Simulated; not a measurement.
# BN: a γ-surface, part 2 of 3

Aim: for BN, map the stacking-fault energy over a (0 -1 1) plane.

DFT PBE, scalar-relativistic, plane waves, PAW.

### Step 9. p = 0.167, q = 0.000

Contents of input.yaml:

```yaml
crystal:
  lattice:
    - [3.6246970237, 0.0, 0.0]
    - [0.0, 1.8123485118, -1.8123485118]
    - [0.6041161706, 7.2493940474, 7.2493940474]
  atoms:
    - { symbol: B, position: [-0.03125, 0.0, 0.1875] }
    - { symbol: B, position: [0.4479166667, 0.5, 0.3125] }
    - { symbol: B, position: [-0.0729166667, 0.0, 0.4375] }
    - { symbol: B, position: [0.40625, 0.5, 0.5625] }
    - { symbol: B, position: [-0.1145833333, 0.0, 0.6875] }
    - { symbol: B, position: [0.3645833333, 0.5, 0.8125] }
    - { symbol: B, position: [-0.15625, 0.0, 0.9375] }
    - { symbol: B, position: [0.4895833333, 0.5, 0.0625] }
    - { symbol: "N", position: [0.6979166667, 0.0, 0.3125] }
    - { symbol: "N", position: [0.1770833333, 0.5, 0.4375] }
    - { symbol: "N", position: [0.65625, 0.0, 0.5625] }
    - { symbol: "N", position: [0.1354166667, 0.5, 0.6875] }
    - { symbol: "N", position: [0.6145833333, 0.0, 0.8125] }
    - { symbol: "N", position: [0.09375, 0.5, 0.9375] }
    - { symbol: "N", position: [0.7395833333, 0.0, 0.0625] }
    - { symbol: "N", position: [0.21875, 0.5, 0.1875] }
basis:
  ecutwfc: 420
kpoints:
  mp_grid: { grid: [6, 9, 3] }
hamiltonian:
  xc: pbe
scf:
  occupations: { method: gaussian, width: 0.05 }
output:
  forces: true
  stress: true
  eigenvalues: true
  write_density: true
  write_potential: true
  elf: true
  volumetric_format: npy
```

The run is started by

```bash
> dft run input.yaml --threads 2 --pin off --max-ram 5120MiB --backend cpu --events-out ev --progress --plain --runs-dir out
```

Log:

```text
[... 32 lines left out ...]
SCF 1 converged in 7 iterations: F = -4334.480979 eV  dr2 = 1.34e-8
SCF converged after 7 iterations
Free energy (F): -4334.480979 eV
Harris-Foulkes:  -4334.480979 eV  (|F-HF|=4.00e-9)
Internal energy: -4334.480979 eV  (E = F + TS)
E sigma→0 (E₀):  -4334.480979 eV
Fermi energy:    12.647354 eV
--- Per-component energies (eV) ---
  E_band       = 205.882275
  E_kinetic    = 1485.562802
  E_local      = -1438.271861  (includes V_loc(G=0)·N_el)
  E_nonlocal   = 454.524300
  E_hartree    = 406.551272
  E_xc         = -747.190041
  E_vxc        = -929.312839  (∫ρ·V_xc dr)
  E_paw        = -1651.756762  (= ΣΔE_a)
  E_vpaw       = -179.722396  (= ΣTr[D̂ρ^β])
  E_aug_tail   = 0.000811  (compensation charges beyond the density's cutoff)
  E_ewald      = -2843.901501
  E_smearing   = -0.000000  (= −TS)
  E_closure    = 0.000000  (closes the sum)
  Σ components = -4334.480979   (vs F -4334.480979, Δ=0.00e0)
--- Forces (eV/Å), atoms counted from 1 ---
  atom   1  B      0.59239718     0.10192465     0.10192465
  atom   2  B     -0.09839911     0.17781496     0.17781496
  atom   3  B      0.07381158     0.16694548     0.16694548
  atom   4  B     -0.08180111     0.16701735     0.16701735
  atom   5  B      0.28648591     0.18959660     0.18959660
  atom   6  B     -0.72516956     0.32519198     0.32519198
  atom   7  B      6.92304991    -4.60435581    -4.60435581
  atom   8  B     -3.35157259     1.75739826     1.75739826
  atom   9  N     -0.07678127    -0.29182554    -0.29182554
  atom  10  N      0.00692434    -0.16014640    -0.16014640
  atom  11  N     -0.03551603    -0.11407317    -0.11407317
  atom  12  N      0.05885577    -0.32413460    -0.32413460
  atom  13  N     -0.24635081     0.22773275     0.22773275
  atom  14  N      4.85384756    -2.69459247    -2.69459247
  atom  15  N     -7.92668915     5.17593867     5.17593867
  atom  16  N     -0.25308357    -0.10042930    -0.10042930
  max |Σ_I F_I| component: 9.06e-6 eV/Å
--- Stress (GPa, compression-positive) ---
        0.205255     -15.090524     -15.090524
      -15.090561      12.098709       6.859142
      -15.090561       6.859142      12.098709
  P = ⅓ Tr σ = 8.1342 GPa (81.342 kbar)
--- Band table (eV; the first three rows and the last of 50) ---
  k-point 0: bands = ["-9.3808", "-8.4335", "-8.0295", "-5.9267", "-5.3571", "-3.8493", "-3.4688", "-2.7272", "2.0408", "2.2763", "2.8548", "3.1912", "3.3721", "3.7571", "4.2922", "5.3074", "5.5800", "5.8158", "6.1254", "6.6818", "7.0738", "7.5862", "8.1492", "8.6886", "9.0054", "9.0804", "9.2165", "10.4250", "10.7877", "10.9303", "11.3390", "11.4820", "15.4755", "16.3666", "17.7060", "18.2326", "19.5808", "19.8092", "20.1411", "20.3010", "20.3264", "20.5930", "20.8768", "20.9543", "21.1295", "21.2363", "21.6456", "22.0113"]
  k-point 1: bands = ["-9.3295", "-8.7185", "-7.5356", "-6.5908", "-4.7657", "-3.9570", "-3.5152", "-2.7596", "1.9107", "2.2993", "2.6846", "3.0618", "3.6144", "4.1305", "4.5019", "5.0270", "5.4929", "5.8494", "6.4681", "6.4758", "6.8772", "7.4458", "7.9257", "8.1878", "9.2490", "9.5410", "10.0911", "10.1919", "10.4711", "10.8618", "11.1038", "11.4825", "15.8486", "16.3437", "17.2202", "18.7390", "19.5983", "19.8421", "20.0255", "20.2028", "20.3841", "20.5024", "20.9486", "21.0360", "21.3109", "21.3601", "21.6003", "21.9715"]
  k-point 2: bands = ["-9.1847", "-8.2423", "-7.8362", "-5.7674", "-5.1966", "-3.7732", "-3.3958", "-2.6630", "2.1810", "2.4286", "2.9879", "3.3142", "3.5296", "3.8653", "4.3956", "4.9206", "5.3828", "5.6460", "5.9063", "6.2011", "6.2682", "7.5837", "7.9039", "8.1590", "8.3252", "8.8715", "9.1041", "9.6456", "9.9890", "10.5521", "10.8045", "11.1677", "16.0459", "16.3648", "18.6678", "19.1078", "19.2776", "19.4822", "20.0870", "20.2041", "20.6653", "20.8504", "21.3190", "21.3585", "21.6377", "22.1031", "22.2096", "22.3299"]
  k-point 49: bands = ["-6.0644", "-4.9754", "-4.8640", "-4.4370", "-4.2035", "-3.7379", "-3.5743", "-2.9206", "0.3757", "0.7265", "0.9530", "1.3192", "2.0809", "2.3560", "2.8115", "3.0916", "3.6180", "4.3076", "4.4272", "5.2646", "5.5955", "5.9633", "6.6005", "6.8157", "7.0084", "7.8454", "8.1430", "8.5111", "8.6096", "9.2502", "9.6039", "9.8018", "17.2026", "19.9604", "20.2391", "20.4699", "20.6359", "20.7540", "21.1209", "21.2302", "21.4327", "21.5838", "21.8128", "21.9697", "22.3266", "22.4782", "22.7029", "22.9305"]
```

Wall time 8.9 s (2 threads of Intel Xeon Platinum 8488C (Sapphire Rapids), shared host); peak memory 0.48 GiB.

Density in a lattice plane of the grid's cell (edges 3.62 and 10.27 Å, at 0.000 of the third edge), which holds B and N.

Ten even steps from '0' (0.07 e/Å³) to '9' (3.96 e/Å³):
```
10000011
10000121
00014741
00016951
00001331
10000010
10000121
00003761
00004882
00001332
11000011
10000122
00001672
00002883
10000232
01000011
11000012
10001474
00001696
00000253
```
Columns run along the first of these edges and rows up along the second, over one cell in 8 and 20 even steps from the bottom left corner. Atoms in the plane (fractional): B at (0.97, 0.19), B at (0.93, 0.44), B at (0.89, 0.69), B at (0.84, 0.94), N at (0.70, 0.31), N at (0.66, 0.56), N at (0.61, 0.81), N at (0.74, 0.06).

ELF in the same plane.

Values, 12 rows by 6 columns:
```
0.31 0.12 0.03 0.26 0.65 0.07
0.09 0.04 0.39 0.63 0.42 0.72
0.23 0.07 0.10 0.61 0.86 0.82
0.17 0.19 0.03 0.12 0.53 0.17
0.18 0.03 0.22 0.73 0.27 0.81
0.26 0.11 0.06 0.50 0.81 0.90
0.05 0.28 0.04 0.07 0.42 0.36
0.36 0.04 0.10 0.72 0.27 0.79
0.38 0.16 0.04 0.35 0.75 0.92
0.03 0.34 0.06 0.04 0.28 0.47
0.62 0.05 0.06 0.61 0.43 0.69
0.24 0.05 0.04 0.22 0.77 0.92
```
Columns run along the first of these edges and rows up along the second, over one cell in 6 and 12 even steps from the bottom left corner. Atoms in the plane (fractional): B at (0.97, 0.19), B at (0.93, 0.44), B at (0.89, 0.69), B at (0.84, 0.94), N at (0.70, 0.31), N at (0.66, 0.56), N at (0.61, 0.81), N at (0.74, 0.06).

Both are smooth fields of the valence electrons: close to the nuclei they are not physical.

Outside the cores ELF peaks at 0.93 on the N–B line, 0.8 Å from N.

### Step 10. p = 0.167, q = 0.333

Contents of input.yaml:

```yaml
crystal:
  lattice:
    - [3.6246970237, 0.0, 0.0]
    - [0.0, 1.8123485118, -1.8123485118]
    - [0.6041161706, 7.853510218, 6.6452778768]
  atoms:
    - { symbol: B, position: [-0.03125, -0.0625, 0.1875] }
    - { symbol: B, position: [0.4479166667, 0.3958333333, 0.3125] }
    - { symbol: B, position: [-0.0729166667, -0.1458333333, 0.4375] }
    - { symbol: B, position: [0.40625, 0.3125, 0.5625] }
    - { symbol: B, position: [-0.1145833333, -0.2291666667, 0.6875] }
    - { symbol: B, position: [0.3645833333, 0.2291666667, 0.8125] }
    - { symbol: B, position: [-0.15625, -0.3125, 0.9375] }
    - { symbol: B, position: [0.4895833333, 0.4791666667, 0.0625] }
    - { symbol: "N", position: [0.6979166667, -0.1041666667, 0.3125] }
    - { symbol: "N", position: [0.1770833333, 0.3541666667, 0.4375] }
    - { symbol: "N", position: [0.65625, -0.1875, 0.5625] }
    - { symbol: "N", position: [0.1354166667, 0.2708333333, 0.6875] }
    - { symbol: "N", position: [0.6145833333, -0.2708333333, 0.8125] }
    - { symbol: "N", position: [0.09375, 0.1875, 0.9375] }
    - { symbol: "N", position: [0.7395833333, -0.0208333333, 0.0625] }
    - { symbol: "N", position: [0.21875, 0.4375, 0.1875] }
basis:
  ecutwfc: 420
kpoints:
  mp_grid: { grid: [6, 9, 3] }
hamiltonian:
  xc: pbe
scf:
  occupations: { method: gaussian, width: 0.05 }
output:
  forces: true
  stress: true
  eigenvalues: true
```

The run is started by

```bash
> dft run input.yaml --threads 2 --pin off --max-ram 5120MiB --backend cpu --events-out ev --progress --plain --runs-dir out
```

Log, shortened:

```text
[...]
SCF converged after 12 iterations
Free energy (F): -4331.083772 eV
[...]
E sigma→0 (E₀):  -4331.082868 eV
Entropy (-TS):   -0.001807 eV (-0.113 meV/atom)
Fermi energy:    12.797845 eV
[...]
--- Forces (eV/Å), atoms counted from 1 ---
  atom   1  B      0.27683505    -0.26437456     0.13752639
  atom   2  B      0.11499488     0.12193123     0.06404646
  atom   3  B      0.05035592     0.11491900     0.10280780
[...]
  atom   5  B      0.38358296     0.13903972     0.14174166
  atom   6  B     -0.30258744     0.44147543    -0.04885989
  atom   7  B      4.48949501    -0.57165423    -3.52052559
  atom   8  B     -1.27442531     1.42717086     3.24974974
[...]
--- Stress (GPa, compression-positive) ---
       13.699482     -10.830210     -17.297831
      -10.830211     -10.732267      11.582083
      -17.297830      11.582079      19.346719
  P = ⅓ Tr σ = 7.4380 GPa (74.380 kbar)
--- Band table (eV; the first three rows and the last of 82) ---
[...]
```

Wall time 15 s (2 threads of Intel Xeon Platinum 8488C (Sapphire Rapids), shared host); peak memory 0.56 GiB.

### Step 11. p = 0.333, q = 0.167

Contents of input.yaml:

```yaml
crystal:
  lattice:
    - [3.6246970237, 0.0, 0.0]
    - [0.0, 1.8123485118, -1.8123485118]
    - [1.2082323412, 7.5514521327, 6.9473359621]
  atoms:
    - { symbol: B, position: [-0.0625, -0.03125, 0.1875] }
    - { symbol: B, position: [0.3958333333, 0.4479166667, 0.3125] }
    - { symbol: B, position: [-0.1458333333, -0.0729166667, 0.4375] }
    - { symbol: B, position: [0.3125, 0.40625, 0.5625] }
    - { symbol: B, position: [-0.2291666667, -0.1145833333, 0.6875] }
    - { symbol: B, position: [0.2291666667, 0.3645833333, 0.8125] }
    - { symbol: B, position: [-0.3125, -0.15625, 0.9375] }
    - { symbol: B, position: [0.4791666667, 0.4895833333, 0.0625] }
    - { symbol: "N", position: [0.6458333333, -0.0520833333, 0.3125] }
    - { symbol: "N", position: [0.1041666667, 0.4270833333, 0.4375] }
    - { symbol: "N", position: [0.5625, -0.09375, 0.5625] }
    - { symbol: "N", position: [0.0208333333, 0.3854166667, 0.6875] }
    - { symbol: "N", position: [0.4791666667, -0.1354166667, 0.8125] }
    - { symbol: "N", position: [-0.0625, 0.34375, 0.9375] }
    - { symbol: "N", position: [0.7291666667, -0.0104166667, 0.0625] }
    - { symbol: "N", position: [0.1875, 0.46875, 0.1875] }
basis:
  ecutwfc: 420
kpoints:
  mp_grid: { grid: [6, 9, 3] }
hamiltonian:
  xc: pbe
scf:
  occupations: { method: gaussian, width: 0.05 }
output:
  forces: true
  stress: true
  eigenvalues: true
  write_density: true
  write_potential: true
  elf: true
  volumetric_format: npy
```

The run is started by

```bash
> dft run input.yaml --threads 2 --pin off --max-ram 5120MiB --backend cpu --events-out ev --progress --plain --runs-dir out
```

Log:

```text
[... 38 lines left out ...]
SCF 1 converged in 13 iterations: F = -4328.058156 eV  dr2 = 8.18e-9
SCF converged after 13 iterations
Free energy (F): -4328.058156 eV
Harris-Foulkes:  -4328.058156 eV  (|F-HF|=4.98e-9)
Internal energy: -4328.053641 eV  (E = F + TS)
E sigma→0 (E₀):  -4328.055898 eV
Entropy (-TS):   -0.004514 eV (-0.282 meV/atom)
Fermi energy:    13.392456 eV
--- Per-component energies (eV) ---
  E_band       = 201.237175
  E_kinetic    = 1489.418937
  E_local      = -1476.980806  (includes V_loc(G=0)·N_el)
  E_nonlocal   = 455.326859
  E_hartree    = 421.080640
  E_xc         = -747.335699
  E_vxc        = -929.558852  (∫ρ·V_xc dr)
  E_paw        = -1651.272612  (= ΣΔE_a)
  E_vpaw       = -179.131901  (= ΣTr[D̂ρ^β])
  E_aug_tail   = 0.000805  (compensation charges beyond the density's cutoff)
  E_ewald      = -2818.291765
  E_smearing   = -0.004514  (= −TS)
  E_closure    = 0.000000  (closes the sum)
  Σ components = -4328.058156   (vs F -4328.058156, Δ=0.00e0)
--- Forces (eV/Å), atoms counted from 1 ---
  atom   1  B      0.56050471    -0.44572258    -0.02869424
  atom   2  B      0.01179970     0.03366811     0.07504000
  atom   3  B      0.06162530     0.11794763     0.11926882
  atom   4  B      0.03792394     0.10876481     0.11352089
  atom   5  B      0.11481295     0.16546827     0.17647541
  atom   6  B      0.62001588    -0.16150598     0.29331463
  atom   7  B      0.96633296    -7.59027962    -3.45032506
  atom   8  B     -1.17353261     2.51291376     3.10490324
  atom   9  N     -0.13353545    -0.24301318    -0.30023017
  atom  10  N     -0.02593477    -0.10822542    -0.11651921
  atom  11  N     -0.05008974    -0.13473708    -0.13047026
  atom  12  N     -0.10712667    -0.05883177    -0.09896248
  atom  13  N     -1.00602803    -0.02745939    -0.49074876
  atom  14  N      2.51529505    -3.62296689    -5.93603358
  atom  15  N     -1.96820592     9.79101255     7.23232355
  atom  16  N     -0.42385559    -0.33703938    -0.56288691
  max |Σ_I F_I| component: 2.41e-5 eV/Å
--- Stress (GPa, compression-positive) ---
       10.725810      -3.255403      -3.684103
       -3.255404      19.661838      11.022855
       -3.684094      11.022856      14.858749
  P = ⅓ Tr σ = 15.0821 GPa (150.821 kbar)
--- Band table (eV; the first three rows and the last of 82) ---
  k-point 0: bands = ["-10.3694", "-8.7890", "-8.1309", "-6.2743", "-5.4512", "-3.8889", "-3.5788", "-2.4624", "1.5123", "2.2284", "2.6714", "3.2107", "3.3052", "3.8437", "4.5047", "4.9740", "5.3633", "5.4977", "6.2811", "6.6043", "6.8052", "7.3532", "8.0195", "8.1863", "8.5700", "9.4219", "9.7368", "9.8889", "10.4000", "10.6739", "10.8758", "13.1930", "14.1701", "16.0728", "17.6008", "18.3221", "19.1818", "19.7552", "20.0716", "20.1676", "20.2657", "20.5761", "20.6857", "20.9693", "21.0885", "21.3380", "21.7475", "21.9990"]
  k-point 1: bands = ["-10.3628", "-8.9086", "-7.8272", "-6.7694", "-4.9665", "-4.0210", "-3.6027", "-2.5059", "1.4521", "2.3018", "2.7008", "3.1922", "3.3480", "3.8766", "4.3740", "5.0172", "5.3454", "5.5842", "6.2447", "6.5236", "7.0484", "7.3290", "7.7354", "8.1701", "8.8639", "9.2291", "9.6178", "9.9718", "10.4032", "10.6426", "10.8777", "13.2991", "14.2055", "16.2024", "17.3935", "18.3456", "19.3470", "19.8093", "19.9143", "20.2086", "20.2752", "20.5022", "20.8539", "21.0237", "21.1675", "21.3992", "21.5428", "21.9071"]
  k-point 2: bands = ["-10.1812", "-8.5957", "-7.9366", "-6.1125", "-5.2874", "-3.8064", "-3.5082", "-2.4302", "1.6361", "2.3812", "2.7599", "3.3098", "3.4337", "3.8125", "4.2596", "4.7232", "5.2394", "5.4585", "5.5924", "6.1442", "6.4046", "7.3317", "7.5267", "7.9389", "8.3187", "9.1297", "9.4185", "9.6474", "9.8361", "10.0950", "10.3836", "13.0818", "14.0195", "16.6797", "17.9854", "19.0051", "19.2646", "19.4210", "19.8502", "20.0727", "20.7447", "20.8859", "20.9931", "21.4072", "21.6038", "21.9937", "22.0913", "22.2670"]
  k-point 81: bands = ["-7.6696", "-4.9937", "-4.9467", "-4.5446", "-4.3028", "-3.9510", "-3.6645", "-3.5455", "0.2407", "0.6876", "0.8612", "1.3021", "1.6687", "2.1182", "2.5618", "3.0429", "3.7588", "4.1229", "4.4400", "5.1146", "5.4319", "5.9448", "6.4809", "6.7456", "7.1087", "7.8105", "7.9916", "8.3923", "8.5538", "9.2412", "9.6498", "13.0309", "14.3498", "19.3101", "20.1299", "20.4290", "20.5080", "20.7591", "21.0962", "21.2074", "21.3864", "21.4977", "21.6581", "21.9825", "22.1842", "22.2759", "22.7704", "23.1035"]
```

It took 19 s on 2 threads of Intel Xeon Platinum 8488C (Sapphire Rapids), shared host; peak memory 0.57 GiB.

Density in a lattice plane of the grid's cell (edges 3.62 and 10.33 Å, at 0.385 of the third edge), which holds B and N.

Ten even steps from ' ' (0.09 e/Å³) to '@' (3.64 e/Å³):
```
@@::        --@@
##--        ..**
..::....        
....  ..        
==--..        ..
@@##..      ..++
##**::        --
..::::..        
  ........      
::==--..        
%%@@++        ..
==%%==..      ..
  ..::....      
    ........    
..----::        
--@@%%::        
..++**::        
    ..::....    
      ........  
::      ......--
```
Columns run along the first of these edges and rows up along the second, over one cell in 8 and 20 even steps from the bottom left corner. Atoms in the plane (fractional): B at (0.31, 0.56), B at (0.23, 0.81), N at (0.10, 0.44), N at (0.02, 0.69), N at (0.94, 0.94).

ELF in the same plane.

Ten even steps from ' ' (0.02) to '@' (0.92):
```
++%%::::--::##==
##@@==    ..##**
####..--..  ..==
==--  ::::    ..
%%@@**::..  ..**
..**##..    ++##
++%%%%::    ::##
++%%==..::    ..
..==..  --..    
##@@@@==::    --
**::%%++    ..##
##**@@**..    ++
::**%%::----    
  --==  ::==..  
++%%@@%%--::  ..
%%++++%%::    --
####%%%%--..  ..
  ==##**::++--  
....++--..++--..
@@**==%%##::::##
```
Columns run along the first of these edges and rows up along the second, over one cell in 8 and 20 even steps from the bottom left corner. Atoms in the plane (fractional): B at (0.31, 0.56), B at (0.23, 0.81), N at (0.10, 0.44), N at (0.02, 0.69), N at (0.94, 0.94).

Both are smooth fields of the valence electrons: close to the nuclei they are not physical.

The highest ELF values outside the cores: 0.93 on the B–N line, 0.8 Å from B; 0.89 beside B, off the lines to its neighbours, 0.7 Å from B.

### Step 12. At p = 0.333, q = 0.500

Contents of input.yaml:

```yaml
crystal:
  lattice:
    - [3.6246970237, 0.0, 0.0]
    - [0.0, 1.8123485118, -1.8123485118]
    - [1.2082323412, 8.1555683033, 6.3432197915]
  atoms:
    - { symbol: B, position: [-0.0625, -0.09375, 0.1875] }
    - { symbol: B, position: [0.3958333333, 0.34375, 0.3125] }
    - { symbol: B, position: [-0.1458333333, -0.21875, 0.4375] }
    - { symbol: B, position: [0.3125, 0.21875, 0.5625] }
    - { symbol: B, position: [-0.2291666667, -0.34375, 0.6875] }
    - { symbol: B, position: [0.2291666667, 0.09375, 0.8125] }
    - { symbol: B, position: [-0.3125, -0.46875, 0.9375] }
    - { symbol: B, position: [0.4791666667, 0.46875, 0.0625] }
    - { symbol: "N", position: [0.6458333333, -0.15625, 0.3125] }
    - { symbol: "N", position: [0.1041666667, 0.28125, 0.4375] }
    - { symbol: "N", position: [0.5625, -0.28125, 0.5625] }
    - { symbol: "N", position: [0.0208333333, 0.15625, 0.6875] }
    - { symbol: "N", position: [0.4791666667, -0.40625, 0.8125] }
    - { symbol: "N", position: [-0.0625, 0.03125, 0.9375] }
    - { symbol: "N", position: [0.7291666667, -0.03125, 0.0625] }
    - { symbol: "N", position: [0.1875, 0.40625, 0.1875] }
basis:
  ecutwfc: 420
kpoints:
  mp_grid: { grid: [6, 9, 3] }
hamiltonian:
  xc: pbe
scf:
  occupations: { method: gaussian, width: 0.05 }
output:
  forces: true
  stress: true
  eigenvalues: true
```

The run is started by

```bash
> dft run input.yaml --threads 2 --pin off --max-ram 5120MiB --backend cpu --events-out ev --progress --plain --runs-dir out
```

Log, shortened:

```text
[...]
SCF converged after 7 iterations
Free energy (F): -4328.820421 eV
[...]
E sigma→0 (E₀):  -4328.820421 eV
Fermi energy:    13.870981 eV
[...]
--- Forces (eV/Å), atoms counted from 1 ---
  atom   1  B      0.54302161    -0.06441109    -0.06439220
  atom   2  B      0.09570676     0.02098068     0.02099889
  atom   3  B     -0.00668702     0.10405024     0.10406882
[...]
  atom   5  B     -0.41843500     0.16509978     0.16511675
  atom   6  B      2.17700811     0.14362085     0.14363058
  atom   7  B     -0.35920061    -9.23125350    -9.23126018
  atom   8  B     -2.04227978     5.42993705     5.42994248
[...]
--- Stress (GPa, compression-positive) ---
       11.034634       0.920699       0.920043
        0.920706      20.433115      12.529831
        0.920050      12.529831      20.433038
  P = ⅓ Tr σ = 17.3003 GPa (173.003 kbar)
--- Band table (eV; the first three rows and the last of 82) ---
[...]
```

Run time: 11 s. Hardware: 2 threads of Intel Xeon Platinum 8488C (Sapphire Rapids), shared host; peak memory 0.56 GiB.

(Part 2 of 3 ends here.)
